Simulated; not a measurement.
# HPbO2: what a guessed cell relaxes into, part 2 of 3

Aim: relax a trial structure of HPbO2 and see where it ends.

DFT PBE, scalar-relativistic, plane waves, PAW.

### 3 A loose first relaxation

Contents of input.yaml:

```yaml
crystal:
  lattice:
    - [3.23887069, 0.0, 0.0]
    - [0.0, 3.23887069, 0.0]
    - [0.0, 0.0, 6.48503298]
  atoms:
    - { symbol: H, position: [0.5, 0.5, 0.5] }
    - { symbol: Pb, position: [0.0, 0.0, 0.0] }
    - { symbol: O, position: [0.0, 0.0, 0.33037866] }
    - { symbol: O, position: [0.0, 0.0, 0.66962134] }
basis:
  ecutwfc: 420
kpoints:
  mp_grid: { grid: [6, 6, 4] }
hamiltonian:
  xc: pbe
scf:
  occupations: { method: gaussian, width: 0.1 }
  lower_state_search: "off"
output:
  forces: true
  stress: true
  eigenvalues: true
relax:
  adjacent_minimum: "off"
  f_tol: 0.04
  max_steps: 70
  cell: { stress_tol: 0.4 }
```

Command:

```sh
$ dft run input.yaml --threads 1 --pin off --max-ram 2048MiB --backend cpu --events-out ev --progress --plain --runs-dir out
```

The program printed:

```text
Warning: RAYON_NUM_THREADS=1 ignored (pool sized by the plan → 1); use --threads N
Engine: dft, aarch64-unknown-linux-gnu
[... 5 set-up lines as earlier in the session ...]
  parameter kappa = 0.804
  parameter beta = 0.06672455060314922
  exchange = pbe_x(kappa = kappa, mu = beta*pi^2/3)
  correlation = pbe_c(beta = beta)
Crystal: 4 atoms, lattice volume = 68.030 Å³
Basis set: ecut = 420 eV, 1373 PW (Γ), exchange–correlation on 48×48×90 points (8 copies of the dense FFT grid, shifted against one another)
Bands: 18, of which v1, the nominal top of the filled ones, is band 14 counted from 1 (13 counted from 0)
[... 1 set-up line as earlier in the session ...]
Space group: P4/mmm (ITA 123), of the structure as read, at distance tolerance 4.1e-5 Å
k-points: 30 of 144
Non-local potential: H, projectors of the file, l = 0: 2, l = 1: 1
Non-local potential: Pb, projectors of the file, l = 0: 2, l = 1: 2, l = 2: 2, l = 3: 2
Non-local potential: O, projectors of the file, l = 0: 2, l = 1: 2, l = 2: 1
PAW form: soft (Blöchl's): semilocal exchange-correlation on the pseudo side does not see the compensation charge
PAW one-centre angular grid: H, 110 points (default); XC on 64 Gauss nodes
PAW one-centre angular grid: Pb, 590 points (default); XC on 64 Gauss nodes
PAW one-centre angular grid: O, 110 points (default); XC on 64 Gauss nodes
Initial density: superposition of atomic densities (neutral atoms: chi_scale 0, normalization atom), corrected by the library's trained network
Initial wavefunctions: pseudopotential atomic-orbital guess
Functional: x = pbe(κ = 0.804, μ = 0.2195149727645171), c = pbe(β = 0.06672455060314922)
SCF iter   1: F=—  HF=-13047.820045 eV  |F-HF|=—  |Δ(HF+E_count)|=         —  Δρ=1.87e-2  dr2=4.65e-1  ethr=1.77e-3  ⟨swp⟩=5.9  Hψ=2671  notcnv=0
preconditioner: auto → LDOS  [metal: Δε(μ)=0.078 eV  Ē_g=13.207 eV  σ=0.100 eV  W_gap=0.42  n_scr=16 (ndim 8)  ℏωp=23.4 eV  f_vac=0.017  D(μ)=1.77/eV (n_scr^D=8)  β→1.0]
SCF iter   2: F=—  HF=-13047.761927 eV  |F-HF|=—  |Δ(HF+E_count)|=   5.81e-2  Δρ=9.01e-3  dr2=3.86e-2  ethr=1.72e-3  ⟨swp⟩=2.0  Hψ=892  notcnv=0  defer=5
SCF iter   3: F=—  HF=-13047.759176 eV  |F-HF|=—  |Δ(HF+E_count)|=   2.75e-3  Δρ=2.16e-3  dr2=4.17e-3  ethr=1.43e-4  ⟨swp⟩=2.4  Hψ=790  notcnv=0  defer=5
SCF iter   4: F=—  HF=-13047.759090 eV  |F-HF|=—  |Δ(HF+E_count)|=   8.53e-5  Δρ=5.75e-4  dr2=2.17e-4  ethr=1.54e-5  ⟨swp⟩=1.0  Hψ=535  notcnv=0  defer=5
SCF iter   5: F=—  HF=-13047.759148 eV  |F-HF|=—  |Δ(HF+E_count)|=   5.74e-5  Δρ=2.52e-4  dr2=4.73e-5  ethr=8.04e-7  ⟨swp⟩=2.5  Hψ=750  notcnv=0  defer=5
SCF iter   6: F=—  HF=-13047.759144 eV  |F-HF|=—  |Δ(HF+E_count)|=   3.78e-6  Δρ=6.47e-5  dr2=2.76e-6  ethr=1.75e-7  ⟨swp⟩=2.4  Hψ=763  notcnv=0  defer=5
SCF iter   7: F=-13047.759144 eV  HF=-13047.759144 eV  |F-HF|=3.33e-8  |Δ(HF+E_count)|=   1.42e-7  Δρ=9.61e-6  dr2=5.59e-8  ethr=3.70e-10  ⟨swp⟩=5.7  Hψ=2630  notcnv=0
SCF 1 converged in 7 iterations: F = -13047.759144 eV  dr2 = 5.59e-8
relax step   1: F+E_penalty+E_count = -13047.75914412 eV  Δ(F+E_penalty+E_count) = +0.000e0 eV  max|allowed force component| = 2.604e-1 eV/Å  Δτ_max = 0.0000 Å  P = -6.361 GPa  Ω = 68.030 Å³  (7 SCF iters, dr2 threshold 1.00e-7 eV, accepted)
Crystal: 4 atoms, lattice volume = 62.248 Å³
Basis set: ecut = 420 eV, 1221 PW (Γ), exchange–correlation on 48×48×90 points (8 copies of the dense FFT grid, shifted against one another)
Initial density: handed on by an earlier stage of this run
Initial wavefunctions: those handed on with the density
iter 1 solved again at ethr=3.47e-4 eV; its pass at ethr=3.10e-3 eV (dr2=9.38e-2 eV) is discarded
SCF iter   1: F=—  HF=-13047.995111 eV  |F-HF|=—  |Δ(HF+E_count)|=         —  Δρ=1.20e-2  dr2=9.26e-2  ethr=3.47e-4  ⟨swp⟩=1.4  Hψ=3396  notcnv=0
preconditioner: auto → Kerker (q_TF=auto, 2.374 Å⁻¹)  [metal: Δε(μ)=0.045 eV  Ē_g=13.712 eV  σ=0.100 eV  W_gap=0.24  n_scr=16 (ndim 8)  ℏωp=24.5 eV  f_vac=0.004  D(μ)=1.65/eV (n_scr^D=8)]
SCF iter   2: F=—  HF=-13047.984979 eV  |F-HF|=—  |Δ(HF+E_count)|=   1.01e-2  Δρ=5.85e-3  dr2=2.64e-2  ethr=3.43e-4  ⟨swp⟩=1.4  Hψ=554  notcnv=0
SCF iter   3: F=—  HF=-13047.980998 eV  |F-HF|=—  |Δ(HF+E_count)|=   3.98e-3  Δρ=9.04e-4  dr2=1.58e-3  ethr=9.76e-5  ⟨swp⟩=1.3  Hψ=569  notcnv=0
SCF iter   4: F=—  HF=-13047.981019 eV  |F-HF|=—  |Δ(HF+E_count)|=   2.08e-5  Δρ=3.27e-4  dr2=5.54e-5  ethr=5.86e-6  ⟨swp⟩=2.1  Hψ=695  notcnv=0
SCF iter   5: F=—  HF=-13047.981081 eV  |F-HF|=—  |Δ(HF+E_count)|=   6.20e-5  Δρ=1.26e-4  dr2=1.35e-5  ethr=2.05e-7  ⟨swp⟩=2.3  Hψ=740  notcnv=0
SCF iter   6: F=—  HF=-13047.981084 eV  |F-HF|=—  |Δ(HF+E_count)|=   3.13e-6  Δρ=3.45e-5  dr2=6.81e-7  ethr=5.00e-8  ⟨swp⟩=2.1  Hψ=644  notcnv=0
SCF iter   7: F=-13047.981084 eV  HF=-13047.981084 eV  |F-HF|=2.62e-10  |Δ(HF+E_count)|=   1.41e-7  Δρ=5.82e-6  dr2=2.30e-8  ethr=1.48e-9  ⟨swp⟩=6.6  Hψ=2379  notcnv=0
SCF 2 converged in 7 iterations: F = -13047.981084 eV  dr2 = 2.30e-8
relax step   2: F+E_penalty+E_count = -13047.98108380 eV  Δ(F+E_penalty+E_count) = -2.219e-1 eV  max|allowed force component| = 3.778e-1 eV/Å  Δτ_max = 0.0263 Å  P = -0.754 GPa  Ω = 62.248 Å³  energy of the carried Pulay correction = +1.415e-2 eV  (7 SCF iters, dr2 threshold 4.00e-7 eV, accepted)
Crystal: 4 atoms, lattice volume = 60.190 Å³
Basis set: ecut = 420 eV, 1213 PW (Γ), exchange–correlation on 48×48×90 points (8 copies of the dense FFT grid, shifted against one another)
iter 1 solved again at ethr=1.35e-4 eV; its pass at ethr=3.10e-3 eV (dr2=3.64e-2 eV) is discarded
SCF iter   1: F=—  HF=-13048.013820 eV  |F-HF|=—  |Δ(HF+E_count)|=         —  Δρ=8.35e-3  dr2=3.63e-2  ethr=1.35e-4  ⟨swp⟩=1.1  Hψ=3567  notcnv=0
preconditioner: auto → Kerker (q_TF=auto, 2.387 Å⁻¹)  [metal: Δε(μ)=0.064 eV  Ē_g=13.813 eV  σ=0.100 eV  W_gap=0.35  n_scr=16 (ndim 8)  ℏωp=24.9 eV  f_vac=0.005  D(μ)=1.26/eV (n_scr^D=2)]
SCF iter   2: F=—  HF=-13048.011159 eV  |F-HF|=—  |Δ(HF+E_count)|=   2.66e-3  Δρ=4.56e-3  dr2=1.52e-2  ethr=1.34e-4  ⟨swp⟩=1.1  Hψ=542  notcnv=0
SCF iter   3: F=—  HF=-13048.008740 eV  |F-HF|=—  |Δ(HF+E_count)|=   2.42e-3  Δρ=6.71e-4  dr2=4.93e-4  ethr=5.62e-5  ⟨swp⟩=1.2  Hψ=545  notcnv=0
SCF iter   4: F=—  HF=-13048.008720 eV  |F-HF|=—  |Δ(HF+E_count)|=   1.93e-5  Δρ=2.38e-4  dr2=4.20e-5  ethr=1.83e-6  ⟨swp⟩=2.1  Hψ=638  notcnv=0
SCF iter   5: F=—  HF=-13048.008868 eV  |F-HF|=—  |Δ(HF+E_count)|=   1.48e-4  Δρ=9.87e-5  dr2=6.30e-6  ethr=1.56e-7  ⟨swp⟩=2.4  Hψ=802  notcnv=0
SCF iter   6: F=-13048.008870 eV  HF=-13048.008870 eV  |F-HF|=6.61e-8  |Δ(HF+E_count)|=   1.51e-6  Δρ=1.70e-5  dr2=1.04e-7  ethr=1.48e-9  ⟨swp⟩=5.5  Hψ=2734  notcnv=0
SCF 3 converged in 6 iterations: F = -13048.008870 eV  dr2 = 1.04e-7
relax step   3: F+E_penalty+E_count = -13048.00886979 eV  Δ(F+E_penalty+E_count) = -2.779e-2 eV  max|allowed force component| = 2.977e-1 eV/Å  Δτ_max = 0.0393 Å  P = +0.993 GPa  Ω = 60.190 Å³  energy of the carried Pulay correction = +1.949e-2 eV  (6 SCF iters, dr2 threshold 4.00e-7 eV, accepted)
Crystal: 4 atoms, lattice volume = 59.375 Å³
Basis set: ecut = 420 eV, 1181 PW (Γ), exchange–correlation on 48×48×90 points (8 copies of the dense FFT grid, shifted against one another)
iter 1 solved again at ethr=1.63e-4 eV; its pass at ethr=3.10e-3 eV (dr2=4.41e-2 eV) is discarded
SCF iter   1: F=—  HF=-13048.026526 eV  |F-HF|=—  |Δ(HF+E_count)|=         —  Δρ=6.93e-3  dr2=4.32e-2  ethr=1.63e-4  ⟨swp⟩=1.4  Hψ=3198  notcnv=0
preconditioner: auto → Kerker (q_TF=auto, 2.392 Å⁻¹)  [metal: Δε(μ)=0.047 eV  Ē_g=13.808 eV  σ=0.100 eV  W_gap=0.25  n_scr=16 (ndim 8)  ℏωp=25.0 eV  f_vac=0.005  D(μ)=2.01/eV (n_scr^D=16)]
SCF iter   2: F=—  HF=-13048.023316 eV  |F-HF|=—  |Δ(HF+E_count)|=   3.21e-3  Δρ=3.47e-3  dr2=1.32e-2  ethr=1.60e-4  ⟨swp⟩=1.0  Hψ=540  notcnv=0
SCF iter   3: F=—  HF=-13048.021586 eV  |F-HF|=—  |Δ(HF+E_count)|=   1.73e-3  Δρ=4.08e-4  dr2=6.20e-4  ethr=4.87e-5  ⟨swp⟩=1.3  Hψ=550  notcnv=0
SCF iter   4: F=—  HF=-13048.021497 eV  |F-HF|=—  |Δ(HF+E_count)|=   8.82e-5  Δρ=1.94e-4  dr2=3.17e-5  ethr=2.30e-6  ⟨swp⟩=1.7  Hψ=574  notcnv=0
SCF iter   5: F=—  HF=-13048.021667 eV  |F-HF|=—  |Δ(HF+E_count)|=   1.70e-4  Δρ=5.80e-5  dr2=1.92e-6  ethr=1.17e-7  ⟨swp⟩=2.2  Hψ=751  notcnv=0
SCF iter   6: F=-13048.021668 eV  HF=-13048.021668 eV  |F-HF|=1.66e-8  |Δ(HF+E_count)|=   9.41e-7  Δρ=1.42e-5  dr2=1.28e-7  ethr=1.48e-9  ⟨swp⟩=7.1  Hψ=2624  notcnv=0
SCF 4 converged in 6 iterations: F = -13048.021668 eV  dr2 = 1.28e-7
relax step   4: F+E_penalty+E_count = -13048.02166793 eV  Δ(F+E_penalty+E_count) = -1.280e-2 eV  max|allowed force component| = 1.084e-1 eV/Å  Δτ_max = 0.0249 Å  P = +0.683 GPa  Ω = 59.375 Å³  energy of the carried Pulay correction = +2.166e-2 eV  (6 SCF iters, dr2 threshold 4.00e-7 eV, accepted)
Crystal: 4 atoms, lattice volume = 59.768 Å³
Basis set: ecut = 420 eV, 1189 PW (Γ), exchange–correlation on 48×48×90 points (8 copies of the dense FFT grid, shifted against one another)
iter 1 solved again at ethr=2.26e-5 eV; its pass at ethr=3.10e-3 eV (dr2=6.11e-3 eV) is discarded
SCF iter   1: F=—  HF=-13048.023100 eV  |F-HF|=—  |Δ(HF+E_count)|=         —  Δρ=3.10e-3  dr2=6.03e-3  ethr=2.26e-5  ⟨swp⟩=1.5  Hψ=2781  notcnv=0
preconditioner: auto → Kerker (q_TF=auto, 2.390 Å⁻¹)  [metal: Δε(μ)=0.057 eV  Ē_g=13.750 eV  σ=0.100 eV  W_gap=0.30  n_scr=16 (ndim 8)  ℏωp=25.0 eV  f_vac=0.006  D(μ)=1.88/eV (n_scr^D=16)]
SCF iter   2: F=—  HF=-13048.022735 eV  |F-HF|=—  |Δ(HF+E_count)|=   3.65e-4  Δρ=1.52e-3  dr2=1.55e-3  ethr=2.23e-5  ⟨swp⟩=1.0  Hψ=540  notcnv=0
SCF iter   3: F=—  HF=-13048.022603 eV  |F-HF|=—  |Δ(HF+E_count)|=   1.32e-4  Δρ=1.83e-4  dr2=3.43e-5  ethr=5.74e-6  ⟨swp⟩=1.1  Hψ=543  notcnv=0
SCF iter   4: F=—  HF=-13048.022769 eV  |F-HF|=—  |Δ(HF+E_count)|=   1.65e-4  Δρ=4.82e-5  dr2=1.18e-6  ethr=1.27e-7  ⟨swp⟩=2.2  Hψ=711  notcnv=0
iter 5 did not close the SCF: its close was put off for the readings that it lacked (scf_convergence_deferred on its scf_iter line)
SCF iter   5: F=-13048.022769 eV  HF=-13048.022769 eV  |F-HF|=2.17e-8  |Δ(HF+E_count)|=   4.78e-7  Δρ=1.39e-5  dr2=2.24e-7  ethr=4.37e-9  ⟨swp⟩=2.8  Hψ=970  notcnv=0
SCF iter   6: F=-13048.022769 eV  HF=-13048.022769 eV  |F-HF|=2.92e-9  |Δ(HF+E_count)|=   6.40e-8  Δρ=6.76e-6  dr2=3.50e-8  ethr=8.29e-10  ⟨swp⟩=3.9  Hψ=2298  notcnv=0
SCF 5 converged in 6 iterations: F = -13048.022769 eV  dr2 = 3.50e-8
relax step   5: F+E_penalty+E_count = -13048.02276913 eV  Δ(F+E_penalty+E_count) = -1.101e-3 eV  max|allowed force component| = 9.276e-3 eV/Å  Δτ_max = 0.0106 Å  P = -0.009 GPa  Ω = 59.768 Å³  energy of the carried Pulay correction = +2.061e-2 eV  (6 SCF iters, dr2 threshold 4.00e-7 eV, accepted)
Initial wavefunctions: pseudopotential atomic-orbital guess (no wavefunctions were taken with the density)
iter 1 solved again at ethr=1.60e-7 eV; its pass at ethr=3.10e-3 eV (dr2=4.33e-5 eV) is discarded
SCF iter   1: F=—  HF=-13048.012326 eV  |F-HF|=—  |Δ(HF+E_count)|=         —  Δρ=5.50e-4  dr2=3.01e-5  ethr=1.60e-7  ⟨swp⟩=4.0  Hψ=4316  notcnv=0
preconditioner: auto → Kerker (q_TF=auto, 2.390 Å⁻¹)  [metal: Δε(μ)=0.031 eV  Ē_g=13.752 eV  σ=0.100 eV  W_gap=0.17  n_scr=16 (ndim 8)  ℏωp=25.0 eV  f_vac=0.005  D(μ)=1.68/eV (n_scr^D=16)]
SCF iter   2: F=—  HF=-13048.012529 eV  |F-HF|=—  |Δ(HF+E_count)|=   2.03e-4  Δρ=2.69e-4  dr2=5.40e-6  ethr=1.12e-7  ⟨swp⟩=2.2  Hψ=753  notcnv=0
SCF iter   3: F=—  HF=-13048.012547 eV  |F-HF|=—  |Δ(HF+E_count)|=   1.78e-5  Δρ=3.79e-5  dr2=2.63e-7  ethr=2.00e-8  ⟨swp⟩=2.1  Hψ=948  notcnv=0
SCF iter   4: F=—  HF=-13048.012547 eV  |F-HF|=—  |Δ(HF+E_count)|=   3.13e-7  Δρ=3.43e-6  dr2=1.20e-8  ethr=9.73e-10  ⟨swp⟩=2.1  Hψ=732  notcnv=0
iter 5 did not close the SCF: its close was put off for the readings that it lacked (scf_convergence_deferred on its scf_iter line)
SCF iter   5: F=-13048.012547 eV  HF=-13048.012547 eV  |F-HF|=1.10e-9  |Δ(HF+E_count)|=   1.08e-9  Δρ=1.03e-6  dr2=2.07e-9  ethr=4.44e-11  ⟨swp⟩=2.3  Hψ=869  notcnv=0
SCF iter   6: F=-13048.012547 eV  HF=-13048.012547 eV  |F-HF|=5.46e-11  |Δ(HF+E_count)|=  3.82e-11  Δρ=3.86e-7  dr2=2.02e-10  ethr=7.68e-12  ⟨swp⟩=4.2  Hψ=2251  notcnv=0
SCF 6 converged in 6 iterations: F = -13048.012547 eV  dr2 = 2.02e-10
relax step   6: F+E_penalty+E_count = -13048.01254734 eV  Δ(F+E_penalty+E_count) = +1.022e-2 eV  max|allowed force component| = 9.072e-3 eV/Å  Δτ_max = 0.0000 Å  P = -0.344 GPa  Ω = 59.768 Å³  stress off target by 4.49e-1 GPa  SCF on the basis re-selected at this cell (its energy is not comparable with the rows above)  (6 SCF iters)
basis re-selected at this cell: Δ(F+E_penalty+E_count) = +1.022e-2 eV, ΔP = -0.335 GPa vs the last step (what re-selecting the basis moved, of the pressure what is left beyond the Pulay correction that the steps carried, after the strain that the cell walked since its last selection, with what the two solves' SCF thresholds leave and, on support functions, any second-order correction that the steps lacked; it is no measure of the basis error at this ecutwfc). This SCF's stress stands 4.49e-1 GPa from its target on what of the cell is left free (relax.cell.stress_tol is 4.00e-1 GPa) and its largest allowed force component is 9.07e-3 eV/Å (relax.f_tol is 4.00e-2 eV/Å): not within both, so this SCF does not close the relaxation
Crystal: 4 atoms, lattice volume = 59.183 Å³
iter 1 solved again at ethr=1.75e-5 eV; its pass at ethr=3.10e-3 eV (dr2=4.73e-3 eV) is discarded
SCF iter   1: F=—  HF=-13048.015764 eV  |F-HF|=—  |Δ(HF+E_count)|=         —  Δρ=1.64e-3  dr2=4.58e-3  ethr=1.75e-5  ⟨swp⟩=2.2  Hψ=3206  notcnv=0
preconditioner: auto → Kerker (q_TF=auto, 2.394 Å⁻¹)  [metal: Δε(μ)=0.014 eV  Ē_g=13.792 eV  σ=0.100 eV  W_gap=0.08  n_scr=16 (ndim 8)  ℏωp=25.1 eV  f_vac=0.005  D(μ)=2.06/eV (n_scr^D=16)]
SCF iter   2: F=—  HF=-13048.015376 eV  |F-HF|=—  |Δ(HF+E_count)|=   3.88e-4  Δρ=7.72e-4  dr2=1.45e-3  ethr=1.70e-5  ⟨swp⟩=1.0  Hψ=540  notcnv=0
SCF iter   3: F=—  HF=-13048.015154 eV  |F-HF|=—  |Δ(HF+E_count)|=   2.22e-4  Δρ=1.43e-4  dr2=7.74e-5  ethr=5.35e-6  ⟨swp⟩=1.1  Hψ=543  notcnv=0
SCF iter   4: F=—  HF=-13048.015307 eV  |F-HF|=—  |Δ(HF+E_count)|=   1.53e-4  Δρ=7.07e-5  dr2=3.81e-6  ethr=2.86e-7  ⟨swp⟩=1.8  Hψ=605  notcnv=0
iter 5 did not close the SCF: its close was put off for the readings that it lacked (scf_convergence_deferred on its scf_iter line)
SCF iter   5: F=-13048.015307 eV  HF=-13048.015308 eV  |F-HF|=9.15e-8  |Δ(HF+E_count)|=   4.83e-7  Δρ=2.58e-5  dr2=3.85e-7  ethr=1.41e-8  ⟨swp⟩=2.0  Hψ=717  notcnv=0
SCF iter   6: F=-13048.015308 eV  HF=-13048.015308 eV  |F-HF|=2.21e-8  |Δ(HF+E_count)|=   8.02e-8  Δρ=7.95e-6  dr2=5.04e-8  ethr=1.42e-9  ⟨swp⟩=4.0  Hψ=2484  notcnv=0
SCF 7 converged in 6 iterations: F = -13048.015308 eV  dr2 = 5.04e-8
relax step   7: F+E_penalty+E_count = -13048.01530757 eV  Δ(F+E_penalty+E_count) = -2.760e-3 eV  max|allowed force component| = 2.306e-2 eV/Å  Δτ_max = 0.0022 Å  P = -0.045 GPa  Ω = 59.183 Å³  energy of the carried Pulay correction = +1.696e-3 eV  (6 SCF iters, dr2 threshold 4.00e-7 eV, accepted)
iter 1 solved again at ethr=1.04e-7 eV; its pass at ethr=3.10e-3 eV (dr2=2.82e-5 eV) is discarded
SCF iter   1: F=—  HF=-13048.013474 eV  |F-HF|=—  |Δ(HF+E_count)|=         —  Δρ=8.02e-5  dr2=8.98e-7  ethr=1.04e-7  ⟨swp⟩=4.0  Hψ=4395  notcnv=0
preconditioner: auto → Kerker (q_TF=auto, 2.394 Å⁻¹)  [metal: Δε(μ)=0.016 eV  Ē_g=13.789 eV  σ=0.100 eV  W_gap=0.09  n_scr=16 (ndim 8)  ℏωp=25.1 eV  f_vac=0.005  D(μ)=1.87/eV (n_scr^D=16)]
SCF iter   2: F=—  HF=-13048.013642 eV  |F-HF|=—  |Δ(HF+E_count)|=   1.69e-4  Δρ=3.81e-5  dr2=1.30e-7  ethr=3.32e-9  ⟨swp⟩=2.0  Hψ=949  notcnv=0
SCF iter   3: F=—  HF=-13048.013643 eV  |F-HF|=—  |Δ(HF+E_count)|=   3.03e-7  Δρ=6.11e-6  dr2=6.35e-9  ethr=4.83e-10  ⟨swp⟩=2.2  Hψ=898  notcnv=0
iter 4 did not close the SCF: its close was put off for the readings that it lacked (scf_convergence_deferred on its scf_iter line)
SCF iter   4: F=-13048.013643 eV  HF=-13048.013643 eV  |F-HF|=2.86e-10  |Δ(HF+E_count)|=   1.12e-8  Δρ=1.13e-6  dr2=1.64e-9  ethr=2.35e-11  ⟨swp⟩=2.1  Hψ=721  notcnv=0
iter 5 did not close the SCF: its close was put off for the readings that it lacked (scf_convergence_deferred on its scf_iter line)
SCF iter   5: F=-13048.013643 eV  HF=-13048.013643 eV  |F-HF|=6.91e-11  |Δ(HF+E_count)|=  3.46e-10  Δρ=4.53e-7  dr2=1.99e-10  ethr=6.08e-12  ⟨swp⟩=2.4  Hψ=721  notcnv=0
SCF iter   6: F=-13048.013643 eV  HF=-13048.013643 eV  |F-HF|=3.64e-12  |Δ(HF+E_count)|=  4.18e-11  Δρ=1.25e-7  dr2=6.23e-12  ethr=1.00e-12  ⟨swp⟩=3.8  Hψ=2031  notcnv=0
SCF 8 converged in 6 iterations: F = -13048.013643 eV  dr2 = 6.23e-12
relax step   8: F+E_penalty+E_count = -13048.01364256 eV  Δ(F+E_penalty+E_count) = +1.665e-3 eV  max|allowed force component| = 2.280e-2 eV/Å  Δτ_max = 0.0000 Å  P = -0.077 GPa  Ω = 59.183 Å³  stress off target by 1.53e-1 GPa  SCF on the basis re-selected at this cell (its energy is not comparable with the rows above)  (6 SCF iters)
basis re-selected at this cell: Δ(F+E_penalty+E_count) = +1.665e-3 eV, ΔP = -0.032 GPa vs the last step (what re-selecting the basis moved, of the pressure what is left beyond the Pulay correction that the steps carried, after the strain that the cell walked since its last selection, with what the two solves' SCF thresholds leave and, on support functions, any second-order correction that the steps lacked; it is no measure of the basis error at this ecutwfc). This SCF's stress stands 1.53e-1 GPa from its target on what of the cell is left free (relax.cell.stress_tol is 4.00e-1 GPa) and its largest allowed force component is 2.28e-2 eV/Å (relax.f_tol is 4.00e-2 eV/Å): within both
SCF converged after 6 iterations
Free energy (F): -13048.013643 eV
Harris-Foulkes:  -13048.013643 eV  (|F-HF|=3.64e-12)
Internal energy: -13048.004288 eV  (E = F + TS)
E sigma→0 (E₀):  -13048.008965 eV
Entropy (-TS):   -0.009355 eV (-2.339 meV/atom)
Fermi energy:    5.537584 eV
--- Per-component energies (eV) ---
  E_band       = -124.548516
  E_kinetic    = 638.440790
  E_local      = -1980.506922  (includes V_loc(G=0)·N_el)
  E_nonlocal   = 448.662216
  E_hartree    = 750.222350
  E_xc         = -371.027911
  E_vxc        = -324.220371  (∫ρ·V_xc dr)
  E_paw        = -10721.871479  (= ΣΔE_a)
  E_vpaw       = -407.372947  (= ΣTr[D̂ρ^β])
  E_aug_tail   = 0.004010  (compensation charges beyond the density's cutoff)
  E_ewald      = -1811.927343
  E_smearing   = -0.009355  (= −TS)
  E_closure    = 0.000000  (closes the sum)
  Σ components = -13048.013643   (vs F -13048.013643, Δ=0.00e0)
--- Forces (eV/Å), atoms counted from 1 ---
  atom   1  H      0.00000000     0.00000000     0.00000000
  atom   2  Pb     0.00000000     0.00000000     0.00000000
  atom   3  O      0.00000000     0.00000000     0.02280218
  atom   4  O      0.00000000     0.00000000    -0.02280218
  max |Σ_I F_I| component: 2.47e-32 eV/Å
--- Stress (GPa, compression-positive) ---
       -0.152959      -0.000000       0.000000
       -0.000000      -0.152959       0.000000
        0.000000       0.000000       0.074955
  P = ⅓ Tr σ = -0.0770 GPa (-0.770 kbar)
--- Band table (eV; the first three rows and the last of 30) ---
  k-point 0: bands = ["-13.2805", "-11.8838", "-11.1095", "-11.0049", "-11.0049", "-10.7470", "-10.5489", "-4.7444", "3.0132", "3.9427", "3.9427", "4.3153", "5.3757", "5.4027", "5.4027", "10.2220", "12.8939", "12.8939"]
  k-point 1: bands = ["-13.0737", "-11.8838", "-11.5807", "-11.1095", "-11.0051", "-11.0051", "-10.0004", "-4.2407", "1.2716", "4.0338", "4.0338", "4.7384", "5.2753", "5.2753", "6.6339", "10.2321", "12.9590", "12.9590"]
  k-point 2: bands = ["-12.5706", "-12.3658", "-11.8838", "-11.1095", "-11.0053", "-11.0053", "-9.7957", "-3.5604", "0.0015", "4.1471", "4.1471", "4.7625", "5.1261", "5.1261", "7.7536", "10.2051", "13.0237", "13.0237"]
  k-point 29: bands = ["-12.3385", "-11.8841", "-11.6160", "-11.2244", "-11.2244", "-10.8706", "-8.7584", "0.7261", "1.0617", "2.8174", "2.8174", "3.1886", "3.1886", "5.3302", "6.4655", "6.4655", "8.9778", "10.6270"]
--- Relaxed structure (6 steps of the walk, 6 accepted, 2 SCFs on fresh bases) ---
  F+E_penalty+E_count = -13048.01364256 eV   max|allowed force component| = 2.280e-2 eV/Å   (the final SCF, on the basis selected at the relaxed cell)
  cell:  # Å, volume = 59.1828 Å³
    - [3.1146130405101147, 0.0, 0.0]
    - [3.0560769696471093e-34, 3.1146130405101147, 0.0]
    - [0.0, 0.0, 6.10080699116853]
  atoms:
    - { symbol: H, position: [0.5, 0.5, 0.5] }
    - { symbol: Pb, position: [-2.37184235394523e-34, -1.2717186326698627e-35, -1.3374823854610585e-19] }
    - { symbol: O, position: [-1.6854627083672496e-34, 2.9092741322721516e-35, 0.3463086346294204] }
    - { symbol: O, position: [-9.8050087272286e-35, -1.457540533333952e-35, 0.6536913653705794] }
```

It took 21 s on 1 thread of Arm Neoverse V1, shared host; peak memory 0.34 GiB.

The steps of the relaxation:

| step | energy from step 1 (eV/cell) | largest force component (eV/Å) | pressure (GPa) | volume (Å³) |
| --- | --- | --- | --- | --- |
| 1 | 0.0000 | 0.2604 | -6.36 | 68.03 |
| 2 | -0.2219 | 0.3778 | -0.75 | 62.25 |
| 3 | -0.2497 | 0.2977 | 0.99 | 60.19 |
| 4 | -0.2625 | 0.1084 | 0.68 | 59.38 |
| 5 | -0.2636 | 0.0093 | -0.01 | 59.77 |
| 6 | -0.2534 | 0.0091 | -0.34 | 59.77 |
| 7 | -0.2562 | 0.0231 | -0.05 | 59.18 |
| 8 | -0.2545 | 0.0228 | -0.08 | 59.18 |

Step 1 is the start. Steps 6, 8 each repeat the geometry before them on a plane-wave basis chosen anew, so the energy can jump there without any move.

|  | before | after | change |
| --- | --- | --- | --- |
| a (Å) | 3.239 | 3.115 | -3.8 % |
| b (Å) | 3.239 | 3.115 | -3.8 % |
| c (Å) | 6.485 | 6.101 | -5.9 % |
| volume (Å³/atom) | 17.01 | 14.80 | -13.0 % |
| shortest distance (Å) | 2.143 | 1.875 | -12.5 % |
| space group (0.01 Å) | P4/mmm | P4/mmm | same |

Forces and stress were held to the start's 16 operations: a distortion of lower symmetry was not tested.

(Continued in part 3 of 3.)
